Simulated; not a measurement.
# GaAs: field gradients as cell or settings change, part 2 of 2

More tests of how the quadrupolar parameters of GaAs respond to changes of cell, atoms or settings. The cell is an entry of the Crystallography Open Database (COD). Its positions were relaxed in an earlier run. Planned: ions relaxed at fixed cell; a check of grid; functional r2SCAN at the relaxed positions; a check of algorithm with beta.

DFT, PBE, plane-wave PAW, default files, scalar-relativistic, as far as a step names no other.

## 4. Functional r2SCAN at the relaxed positions

Input file input.yaml:

```yaml
crystal:
  lattice:
    - [0.0, 2.82685, 2.82685]
    - [2.82685, 0.0, 2.82685]
    - [2.82685, 2.82685, 0.0]
  atoms:
    - { symbol: Ga, position: [0.0, 0.0, 0.0] }
    - { symbol: As, position: [0.25, 0.25, 0.25] }
kpoints:
  mp_grid: { grid: [13, 13, 13] }
scf:
  occupations: { method: fermi_dirac, width: 0.02 }
hamiltonian:
  xc: r2scan
  pseudopotentials: { kind: paw }
output:
  forces: true
  stress: true
  populations: true
  efg:
    quadrupole_moments_barn: { Ga: 0.107, As: 0.311 }
    contact_densities: true
```

The run is started by

```sh
> dft run input.yaml --threads 1 --pin off --max-ram 3072MiB --backend cpu --events-out ev --progress --plain --runs-dir out
```

Log:

```text
Warning: RAYON_NUM_THREADS=1 ignored (pool sized by the plan → 1); use --threads N
Engine: dft, x86_64-unknown-linux-gnu
Pseudopotentials: kind: paw
Pseudopotential: Ga, paw, valence charge 13, recommended cutoff 500 eV (meta_gga), Ga.paw
Pseudopotential: As, paw, valence charge 15, recommended cutoff 500 eV (meta_gga), As.paw
Functional definition: r2SCAN
  parameter k0 = 0.174
  parameter k1 = 0.065
  parameter a1 = 4.9479
  exchange = r2scan_x(k0 = k0, k1 = k1, a1 = a1)
  correlation = r2scan_c
Crystal: 2 atoms, lattice volume = 45.179 Å³
Basis set: ecut = 500 eV, 1139 PW (Γ), exchange–correlation on 120×120×120 points (64 copies of the dense FFT grid, shifted against one another)
Bands: 18, of which v1, the nominal top of the filled ones, is band 14 counted from 1 (13 counted from 0)
Symmetry: 24 space group operations
Space group: F-43m (ITA 216), of the structure as read, at distance tolerance 3.6e-5 Å
k-points: 84 of 2197 (time reversal used)
Non-local potential: Ga, projectors of the file, l = 0: 2, l = 1: 2, l = 2: 3, l = 3: 1
Non-local potential: As, projectors of the file, l = 0: 2, l = 1: 2, l = 2: 3, l = 3: 1
PAW form: soft (Blöchl's): semilocal exchange-correlation on the pseudo side does not see the compensation charge
PAW frozen core: Ga, regenerated for the run's functional (the file was generated under x = pbe(κ = 0.804, μ = 0.2195149727645171), c = pbe(β = 0.06672455060314922))
PAW frozen core: As, regenerated for the run's functional (the file was generated under x = pbe(κ = 0.804, μ = 0.2195149727645171), c = pbe(β = 0.06672455060314922))
PAW one-centre angular grid: Ga, 590 points (default); XC on 160 Gauss nodes
PAW one-centre angular grid: As, 590 points (default); XC on 160 Gauss nodes
Initial density: superposition of atomic densities (neutral atoms: chi_scale 0, normalization atom), corrected by the library's trained network
Initial wavefunctions: pseudopotential atomic-orbital guess
Functional: x = r2scan, c = r2scan; τ floored in thin density (d = 2e-4 eV/Å³)
SCF iter   1: F=—  HF=-8655.748007 eV  |F-HF|=—  |Δ(HF+E_count)|=         —  Δρ=7.90e-3  dr2=1.07e-2  dr2_τ=4.41e-3  ethr=1.77e-3  ⟨swp⟩=6.1  Hψ=7173  notcnv=0
preconditioner: auto → none  [insulator: Δε(μ)=0.949 eV  Ē_g=16.340 eV  σ=0.020 eV  W_gap=1.00  n_scr=14 (ndim 8)  ℏωp=23.4 eV  f_vac=0.090  D(μ)=0.00/eV (n_scr^D=0)  ε∞_Penn≈3.1]
SCF iter   2: F=—  HF=-8655.757750 eV  |F-HF|=—  |Δ(HF+E_count)|=   9.74e-3  Δρ=1.63e-3  dr2=1.39e-3  dr2_τ=3.69e-5  ethr=3.82e-5  ⟨swp⟩=2.9  Hψ=3938  notcnv=0
SCF iter   3: F=—  HF=-8655.757342 eV  |F-HF|=—  |Δ(HF+E_count)|=   4.09e-4  Δρ=1.52e-3  dr2=3.83e-4  dr2_τ=3.22e-6  ethr=4.95e-6  ⟨swp⟩=2.0  Hψ=2604  notcnv=0
SCF iter   4: F=—  HF=-8655.757536 eV  |F-HF|=—  |Δ(HF+E_count)|=   1.94e-4  Δρ=2.78e-4  dr2=2.26e-5  dr2_τ=4.84e-7  ethr=1.37e-6  ⟨swp⟩=3.0  Hψ=2782  notcnv=0
SCF iter   5: F=—  HF=-8655.757525 eV  |F-HF|=—  |Δ(HF+E_count)|=   1.05e-5  Δρ=4.68e-5  dr2=1.25e-6  dr2_τ=1.15e-8  ethr=8.06e-8  ⟨swp⟩=2.0  Hψ=2688  notcnv=0
SCF iter   6: F=-8655.757525 eV  HF=-8655.757525 eV  |F-HF|=1.19e-9  |Δ(HF+E_count)|=   4.32e-7  Δρ=1.05e-5  dr2=4.13e-8  dr2_τ=1.65e-9  ethr=3.57e-10  ⟨swp⟩=3.2  Hψ=6373  notcnv=0
SCF 1 converged in 6 iterations: F = -8655.757525 eV  dr2 = 4.13e-8
SCF converged after 6 iterations
Free energy (F): -8655.757525 eV
Harris-Foulkes:  -8655.757525 eV  (|F-HF|=1.19e-9)
Internal energy: -8655.757525 eV  (E = F + TS)
E sigma→0 (E₀):  -8655.757525 eV
Fermi energy:    8.455877 eV
--- Per-component energies (eV) ---
  E_band       = -331.135425
  E_kinetic    = 218.610626
  E_local      = -3919.166436  (includes V_loc(G=0)·N_el)
  E_nonlocal   = -242.928879
  E_hartree    = 1977.171034
  E_xc         = -136.656968
  E_vxc        = -143.983809  (∫ρ·V_xc dr)
  E_paw        = -3851.948597  (= ΣΔE_a)
  E_vpaw       = -205.519440  (= ΣTr[D̂ρ^β])
  E_aug_tail   = -0.000041  (compensation charges beyond the density's cutoff)
  E_vtau       = 7.518491  (kinetic-family band-sum trace: ∫τ·v_τ [+ j·A + Jᵃ·Aᵃ] dr)
  E_ewald      = -2698.727786
  E_core_change = -2.110478  (= ΣΔE_core)
  E_smearing   = -0.000000  (= −TS)
  E_closure    = -0.000000  (closes the sum)
  Σ components = -8655.757525   (vs F -8655.757525, Δ=0.00e0)
--- Forces (eV/Å), atoms counted from 1 ---
  atom   1  Ga     0.00000000    -0.00000000    -0.00000000
  atom   2  As    -0.00000000     0.00000000     0.00000000
  max |Σ_I F_I| component: 1.93e-16 eV/Å
--- Stress (GPa, compression-positive) ---
        0.515908      -0.000000       0.000000
        0.000000       0.515908       0.000000
        0.000000       0.000000       0.515908
  P = ⅓ Tr σ = 0.5159 GPa (5.159 kbar)
--- PAW observables at the nuclei: V_zz in 10²¹ V/m², potentials from the cell's mean, atoms counted from 1 ---
  atom   1  Ga V_zz =    -0.000000   η = 0.0000   by run symmetry: forbidden   C_q = -0.0000 MHz
            electrostatic potential = -4131.237071 V   contact ρ = 187247.651076 e/Å³
  atom   2  As V_zz =    +0.000000   η = 0.0000   by run symmetry: forbidden   C_q = +0.0000 MHz
            electrostatic potential = -4514.994212 V   contact ρ = 235287.495082 e/Å³
--- Band table (eV; the first three rows and the last of 84) ---
  k-point 0: bands = ["-27.8543", "-27.8543", "-27.8543", "-27.8417", "-27.8417", "-7.2913", "-7.2913", "-7.2913", "-7.2022", "-7.2022", "-5.2721", "7.9363", "7.9363", "7.9363", "8.9523", "11.9870", "11.9870", "11.9870"]
  k-point 1: bands = ["-27.8542", "-27.8542", "-27.8542", "-27.8417", "-27.8417", "-7.2976", "-7.2898", "-7.2898", "-7.2023", "-7.2023", "-5.1983", "6.9249", "7.8363", "7.8363", "9.6376", "12.1365", "12.1378", "12.1378"]
  k-point 2: bands = ["-27.8542", "-27.8540", "-27.8540", "-27.8416", "-27.8416", "-7.3140", "-7.2858", "-7.2858", "-7.2024", "-7.2024", "-4.9828", "5.4857", "7.5922", "7.5922", "9.9686", "12.4922", "12.4922", "12.8678"]
  k-point 83: bands = ["-27.8540", "-27.8534", "-27.8522", "-27.8418", "-27.8410", "-7.4013", "-7.2564", "-7.2436", "-7.2138", "-7.1980", "-2.6240", "1.1794", "4.2026", "4.6950", "12.6702", "12.9481", "13.7658", "15.0010"]
--- Löwdin populations: 2 sites ---
  site symbol       q [e]
     0     Ga     12.9079
     1     As     15.0482
  spilling = 0.001565 (of n_electrons = 28.000000)
```

Run time: 8.6 s. Hardware: 1 thread of AMD EPYC 9R14 (Zen 4), shared host; peak memory 0.58 GiB.

The run ends with gap on the mesh 1.02 eV, largest force 0.000 eV/Å, pressure 0.5 GPa.

Beside the values of step 2 (V_zz in 10²¹ V/m²):

| site | atoms | V_zz, PBE relaxed | V_zz, r2SCAN | η, PBE relaxed | η, r2SCAN |
| --- | --- | --- | --- | --- | --- |
| Ga | 1 | 0.00 | 0.00 | – | – |
| As | 2 | 0.00 | 0.00 | – | – |

## 5. Trying other settings (scf.mixing.algorithm = broyden, scf.mixing.beta = 0.3)

Edit input.yaml of step 4 so:

```diff
@@ -12,4 +12,5 @@
   occupations: { method: fermi_dirac, width: 0.02 }
+  mixing: { algorithm: broyden, beta: 0.3 }
 hamiltonian:
-  xc: r2scan
+  xc: pbe
   pseudopotentials: { kind: paw }
```

The run is started by

```sh
> dft run input.yaml --threads 1 --pin off --max-ram 3072MiB --backend cpu --events-out ev --progress --plain --runs-dir out
```

Log:

```text
Warning: RAYON_NUM_THREADS=1 ignored (pool sized by the plan → 1); use --threads N
Engine: dft, x86_64-unknown-linux-gnu
Pseudopotentials: kind: paw
Pseudopotential: Ga, paw, valence charge 13, recommended cutoff 420 eV (normal), Ga.paw
Pseudopotential: As, paw, valence charge 15, recommended cutoff 420 eV (normal), As.paw
Functional definition: PBE
  parameter kappa = 0.804
  parameter beta = 0.06672455060314922
  exchange = pbe_x(kappa = kappa, mu = beta*pi^2/3)
  correlation = pbe_c(beta = beta)
Crystal: 2 atoms, lattice volume = 45.179 Å³
Basis set: ecut = 420 eV, 893 PW (Γ), exchange–correlation on 54×54×54 points (8 copies of the dense FFT grid, shifted against one another)
Bands: 18, of which v1, the nominal top of the filled ones, is band 14 counted from 1 (13 counted from 0)
Symmetry: 24 space group operations
Space group: F-43m (ITA 216), of the structure as read, at distance tolerance 3.6e-5 Å
k-points: 84 of 2197 (time reversal used)
Non-local potential: Ga, projectors of the file, l = 0: 2, l = 1: 2, l = 2: 3, l = 3: 1
Non-local potential: As, projectors of the file, l = 0: 2, l = 1: 2, l = 2: 3, l = 3: 1
PAW form: soft (Blöchl's): semilocal exchange-correlation on the pseudo side does not see the compensation charge
PAW one-centre angular grid: Ga, 590 points (default); XC on 64 Gauss nodes
PAW one-centre angular grid: As, 590 points (default); XC on 64 Gauss nodes
Initial density: superposition of atomic densities (neutral atoms: chi_scale 0, normalization atom), corrected by the library's trained network
Initial wavefunctions: pseudopotential atomic-orbital guess
Functional: x = pbe(κ = 0.804, μ = 0.2195149727645171), c = pbe(β = 0.06672455060314922)
SCF iter   1: F=—  HF=-8639.839857 eV  |F-HF|=—  |Δ(HF+E_count)|=         —  Δρ=1.89e-3  dr2=2.72e-3  ethr=1.77e-3  ⟨swp⟩=6.0  Hψ=7068  notcnv=0
preconditioner: auto → none  [insulator: Δε(μ)=0.507 eV  Ē_g=15.489 eV  σ=0.020 eV  W_gap=1.00  n_scr=14 (ndim 8)  ℏωp=23.4 eV  f_vac=0.086  D(μ)=0.00/eV (n_scr^D=0)  ε∞_Penn≈3.3]
SCF iter   2: F=—  HF=-8639.838857 eV  |F-HF|=—  |Δ(HF+E_count)|=   1.00e-3  Δρ=1.01e-3  dr2=6.31e-4  ethr=9.72e-6  ⟨swp⟩=2.0  Hψ=3270  notcnv=0  κ⁻¹=1.0e0(r=1)
SCF iter   3: F=—  HF=-8639.838804 eV  |F-HF|=—  |Δ(HF+E_count)|=   5.29e-5  Δρ=3.96e-4  dr2=9.26e-5  ethr=2.25e-6  ⟨swp⟩=3.0  Hψ=2268  notcnv=0  κ⁻¹=1.4e-1(r=2)
SCF iter   4: F=—  HF=-8639.838840 eV  |F-HF|=—  |Δ(HF+E_count)|=   3.61e-5  Δρ=1.92e-4  dr2=1.59e-5  ethr=3.31e-7  ⟨swp⟩=2.0  Hψ=1822  notcnv=0  κ⁻¹=4.2e-3(r=3)
SCF iter   5: F=—  HF=-8639.838857 eV  |F-HF|=—  |Δ(HF+E_count)|=   1.70e-5  Δρ=5.01e-5  dr2=4.92e-7  ethr=5.68e-8  ⟨swp⟩=2.0  Hψ=2688  notcnv=0  κ⁻¹=2.2e-5(r=4)
SCF iter   6: F=-8639.838857 eV  HF=-8639.838857 eV  |F-HF|=1.03e-7  |Δ(HF+E_count)|=   1.45e-7  Δρ=1.61e-5  dr2=9.44e-8  ethr=3.57e-10  ⟨swp⟩=5.7  Hψ=7119  notcnv=0
SCF 1 converged in 6 iterations: F = -8639.838857 eV  dr2 = 9.44e-8
SCF converged after 6 iterations
Stability not checked: this state was not tested for a lower state beside it, because the mixer in use, unlike msr1, does not test its closes by its own steps (another_mixer; see scf.mixing.algorithm and scf.lower_state_search)
Free energy (F): -8639.838857 eV
Harris-Foulkes:  -8639.838857 eV  (|F-HF|=1.03e-7)
Internal energy: -8639.838857 eV  (E = F + TS)
E sigma→0 (E₀):  -8639.838857 eV
Fermi energy:    8.451571 eV
--- Per-component energies (eV) ---
  E_band       = -312.007554
  E_kinetic    = 219.474987
  E_local      = -3915.422573  (includes V_loc(G=0)·N_el)
  E_nonlocal   = -245.818012
  E_hartree    = 1973.378940
  E_xc         = -148.514699
  E_vxc        = -137.550784  (∫ρ·V_xc dr)
  E_paw        = -3824.209575  (= ΣΔE_a)
  E_vpaw       = -179.441436  (= ΣTr[D̂ρ^β])
  E_aug_tail   = -0.000138  (compensation charges beyond the density's cutoff)
  E_ewald      = -2698.727786
  E_smearing   = -0.000000  (= −TS)
  E_closure    = -0.000000  (closes the sum)
  Σ components = -8639.838857   (vs F -8639.838857, Δ=0.00e0)
--- Forces (eV/Å), atoms counted from 1 ---
  atom   1  Ga     0.00000000    -0.00000000     0.00000000
  atom   2  As    -0.00000000    -0.00000000     0.00000000
  max |Σ_I F_I| component: 1.62e-16 eV/Å
--- Stress (GPa, compression-positive) ---
        3.295529       0.000000      -0.000000
       -0.000000       3.295529       0.000000
       -0.000000       0.000000       3.295529
  P = ⅓ Tr σ = 3.2955 GPa (32.955 kbar)
--- PAW observables at the nuclei: V_zz in 10²¹ V/m², potentials from the cell's mean, atoms counted from 1 ---
  atom   1  Ga V_zz =    -0.000000   η = 0.0000   by run symmetry: forbidden   C_q = -0.0000 MHz
            electrostatic potential = -4130.780969 V   contact ρ = 187418.982140 e/Å³
  atom   2  As V_zz =    -0.000000   η = 0.0000   by run symmetry: forbidden   C_q = -0.0000 MHz
            electrostatic potential = -4514.541501 V   contact ρ = 235493.138417 e/Å³
--- Band table (eV; the first three rows and the last of 84) ---
  k-point 0: bands = ["-26.9558", "-26.9558", "-26.9558", "-26.9460", "-26.9460", "-6.5978", "-6.5978", "-6.5978", "-6.5188", "-6.5188", "-4.5457", "8.1817", "8.1817", "8.1817", "8.6981", "11.9228", "11.9228", "11.9228"]
  k-point 1: bands = ["-26.9558", "-26.9557", "-26.9557", "-26.9460", "-26.9460", "-6.6034", "-6.5964", "-6.5964", "-6.5189", "-6.5189", "-4.4757", "7.0836", "8.0843", "8.0843", "9.4840", "12.0479", "12.0679", "12.0679"]
  k-point 2: bands = ["-26.9557", "-26.9556", "-26.9556", "-26.9460", "-26.9460", "-6.6179", "-6.5926", "-6.5926", "-6.5191", "-6.5191", "-4.2712", "5.7017", "7.8478", "7.8478", "9.8202", "12.4079", "12.4079", "12.7025"]
  k-point 83: bands = ["-26.9555", "-26.9550", "-26.9540", "-26.9461", "-26.9454", "-6.6979", "-6.5663", "-6.5539", "-6.5295", "-6.5151", "-2.0254", "1.5888", "4.5591", "5.0349", "12.5462", "12.7973", "13.5543", "14.7596"]
--- Löwdin populations: 2 sites ---
  site symbol       q [e]
     0     Ga     12.9477
     1     As     15.0111
  spilling = 0.001473 (of n_electrons = 28.000000)
```

Run time: 5.3 s. Hardware: 1 thread of AMD EPYC 9R14 (Zen 4), shared host; peak memory 0.47 GiB.

The run ends with gap on the mesh 0.52 eV, largest force 0.000 eV/Å, pressure 3.3 GPa.

What changed since step 2 (V_zz in 10²¹ V/m²):

| site | atoms | V_zz, PBE relaxed | V_zz, new settings | η, PBE relaxed | η, new settings |
| --- | --- | --- | --- | --- | --- |
| Ga | 1 | 0.00 | 0.00 | – | – |
| As | 2 | 0.00 | 0.00 | – | – |

No site has a gradient above 0.15 × 10²¹ V/m² in either run. The free energy stayed within 0.1 meV/atom.

## 6. Results

The summary covers parts 1 to 2.

```
                                                                     quantity                                                                value
                                                               state (step 2)  gap on the mesh 0.52 eV, largest force 0.000 eV/Å, pressure 3.3 GPa
                                             V_zz by site, step 2 (10²¹ V/m²)                                                 all zero by symmetry
                                               contact density, step 2 (a₀⁻³)                                               Ga 27772.6, As 34896.5
                  step 3 (kpoints.mp_grid.grid = [20, 20, 20]) against step 2                                                no sizeable gradients
step 5 (scf.mixing.algorithm = broyden, scf.mixing.beta = 0.3) against step 2                                                no sizeable gradients
```

What this shows: All gradients vanish by symmetry in step 2.

The gaps are Kohn-Sham values of a semilocal functional, not quasiparticle or optical gaps. Such gaps usually fall short of the measured ones.
